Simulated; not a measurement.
## Molecular dynamics of K$_{2}$Si$_{4}$O$_{9}$

input.yaml

```yaml
accuracy: low
crystal:
  lattice:
    - [4.938905, 0.0, 0.0]
    - [0.134549, 8.345336, 0.0]
    - [0.067522, 3.918519, 11.473211]
  atoms:
    - { symbol: K, position: [0.74937029, 0.6614872, 0.34802388] }
    - { symbol: K, position: [0.1760105, 0.47779299, 0.65469243] }
    - { symbol: K, position: [0.18739969, 0.98821091, 0.1524018] }
    - { symbol: K, position: [0.73939624, 0.11450155, 0.87661869] }
    - { symbol: Si, position: [0.64360634, 0.25643047, 0.55501921] }
    - { symbol: Si, position: [0.17136145, 0.51482169, 0.13717051] }
    - { symbol: Si, position: [0.12107447, 0.25868518, 0.40312771] }
    - { symbol: Si, position: [0.14765148, 0.8695738, 0.45788309] }
    - { symbol: Si, position: [0.63082351, 0.87171038, 0.59152058] }
    - { symbol: Si, position: [0.6950414, 0.61955516, 0.84853835] }
    - { symbol: Si, position: [0.62441015, 0.74344265, 0.05421588] }
    - { symbol: Si, position: [0.22476854, 0.37965277, 0.93161754] }
    - { symbol: O, position: [0.69021558, 0.69596765, 0.69976695] }
    - { symbol: O, position: [0.84273607, 0.31823315, 0.44296174] }
    - { symbol: O, position: [0.30700776, 0.70005031, 0.09915415] }
    - { symbol: O, position: [0.12992859, 0.39444587, 0.27025206] }
    - { symbol: O, position: [0.36593661, 0.27401305, 0.48328004] }
    - { symbol: O, position: [-0.19280253, 0.86014357, 0.47471924] }
    - { symbol: O, position: [0.30118451, 0.86380821, 0.57510061] }
    - { symbol: O, position: [0.62127993, 0.76286437, 0.9076704] }
    - { symbol: O, position: [0.49525998, 0.45674049, 0.86540341] }
    - { symbol: O, position: [0.33274551, 0.3944868, 0.06620572] }
    - { symbol: O, position: [0.82944099, 0.5651504, 0.11363426] }
    - { symbol: O, position: [0.16874188, 0.07507221, 0.38115927] }
    - { symbol: O, position: [0.00931441, 0.55865391, 0.8827057] }
    - { symbol: O, position: [0.63945062, 0.31783546, 0.67128725] }
    - { symbol: O, position: [0.71592559, 1.05679717, 0.61044245] }
    - { symbol: O, position: [0.25634039, 0.71478942, 0.41202924] }
    - { symbol: O, position: [0.15272638, 0.18742281, 0.95295437] }
    - { symbol: O, position: [0.71935225, 0.87619436, 0.10872403] }
basis:
  ecutwfc: 420.0
kpoints:
  mp_grid: { grid: [2, 1, 1] }
hamiltonian:
  xc: pbesol
scf:
  occupations: { method: fermi_dirac, width: 0.05 }
  lower_state_search: "off"
md:
  timestep: 1.5
  n_steps: 350
  ensemble: nvt_nose_hoover
  temperature: 2400.0
  initial_velocities: maxwell_boltzmann
  seed: 185267
  nose_hoover: { tau: 100.0, chain_length: 3 }
```

Command:

```bash
$ dft run input.yaml --threads 1 --pin off --max-ram 3072MiB --backend cpu --events-out ev --progress --plain --runs-dir out
```

It goes on from the last frame of an earlier run, with new velocities.

Output, in part (step lines):

```
md step     0: t =     0.00 fs  T =  2400.0 K  F+E_penalty+E_count = -21161.91044170 eV  E_kin = 8.996496 eV  conserved = -21152.91394577 eV  (10 SCF iters)
md step     1: t =     1.50 fs  T =  2389.0 K  F+E_penalty+E_count = -21161.86734632 eV  E_kin = 8.955366 eV  conserved = -21152.91198223 eV  (10 SCF iters)
md step     2: t =     3.00 fs  T =  2291.7 K  F+E_penalty+E_count = -21161.49477502 eV  E_kin = 8.590444 eV  conserved = -21152.90437128 eV  (10 SCF iters)
md step     3: t =     4.50 fs  T =  2139.0 K  F+E_penalty+E_count = -21160.91158028 eV  E_kin = 8.017940 eV  conserved = -21152.89389320 eV  (10 SCF iters)
md step     4: t =     6.00 fs  T =  1973.4 K  F+E_penalty+E_count = -21160.28154450 eV  E_kin = 7.397538 eV  conserved = -21152.88483460 eV  (9 SCF iters)
md step     5: t =     7.50 fs  T =  1832.6 K  F+E_penalty+E_count = -21159.74788742 eV  E_kin = 6.869686 eV  conserved = -21152.88012698 eV  (7 SCF iters)
md step     6: t =     9.00 fs  T =  1737.3 K  F+E_penalty+E_count = -21159.38805029 eV  E_kin = 6.512170 eV  conserved = -21152.87954185 eV  (6 SCF iters)
md step     7: t =    10.50 fs  T =  1691.1 K  F+E_penalty+E_count = -21159.21411226 eV  E_kin = 6.339131 eV  conserved = -21152.88110676 eV  (5 SCF iters)
[... lines left out ...]
md step   350: t =   525.00 fs  T =  2656.2 K  F+E_penalty+E_count = -21157.73235243 eV  E_kin = 9.956949 eV  conserved = -21152.88567660 eV  (10 SCF iters)
```

The steps, from the saved trajectory:

```csv
time (fs),T (K),potential energy less start (eV),conserved less start (meV/atom)
0.0,2400,0.000,0.00
16.5,1810,2.256,0.68
33.0,1970,1.770,0.50
49.5,1795,2.641,0.77
66.0,1576,3.772,1.01
82.5,1892,2.985,0.88
99.0,1696,4.251,0.74
115.5,2294,2.535,0.52
132.0,2143,3.648,1.01
148.5,2067,4.407,1.41
165.0,2641,2.571,0.56
181.5,1918,5.565,1.97
198.0,1950,5.635,1.65
214.5,2150,5.086,1.13
231.0,1970,6.013,2.07
247.5,2596,3.924,1.30
264.0,2074,6.095,1.69
280.5,2112,6.162,1.38
297.0,2579,4.725,1.63
313.5,2445,5.532,1.71
330.0,1996,7.452,2.12
346.5,2407,6.161,1.92
363.0,2925,4.447,1.51
379.5,2339,6.766,1.52
396.0,2613,5.859,1.89
412.5,2631,5.838,1.78
429.0,2309,7.015,1.89
445.5,3042,4.161,1.05
462.0,2335,6.616,1.21
478.5,2417,6.086,1.73
495.0,2179,6.673,1.37
511.5,2816,3.946,0.63
```

All steps were run. The conserved energy stayed within 2.3 meV per atom of its start (net change 0.94 meV per atom), so there is no drift, though single steps change it by up to 29 meV in the whole system, a sign of fast motions only just resolved. A run of 0.53 ps of so small a system gives no equilibrium averages. Limits of this set-up: coarse k mesh, low accuracy level.

Mean squared displacements from the first frame to the last, about the centre of mass: K 0.41 Å², Si 0.18 Å², O 0.52 Å².

Last frame:

```xyz
30
Lattice="4.9389 0.0000 0.0000 0.1345 8.3453 0.0000 0.0675 3.9185 11.4732" Properties=species:S:1:pos:R:3
K 3.470 7.216 3.922
K 0.267 6.165 7.207
K 1.346 8.671 1.394
K 3.239 4.594 9.693
Si 2.966 4.003 6.560
Si 1.254 4.486 1.693
Si 0.644 3.843 4.585
Si 0.899 9.244 4.920
Si 3.258 9.594 6.904
Si 3.826 8.638 9.999
Si 3.862 6.344 1.019
Si 1.386 6.884 10.707
O 3.820 8.937 8.373
O 4.243 3.807 5.553
O 2.803 5.221 1.691
O 1.094 4.693 3.320
O 1.840 4.111 5.569
O -0.703 9.077 5.576
O 1.577 9.328 6.418
O 3.433 10.157 10.648
O 2.609 7.726 10.235
O 1.020 3.037 0.970
O 5.364 5.860 1.005
O 0.700 2.316 4.034
O 0.434 8.155 10.225
O 2.850 5.349 7.380
O 2.770 11.053 7.370
O 1.146 7.738 4.405
O 1.056 5.477 10.554
O 3.499 7.813 1.517
```

Run time: 18 min on 1 thread of AMD EPYC 9R14 (Zen 4) (shared host), peak memory 0.84 GiB.
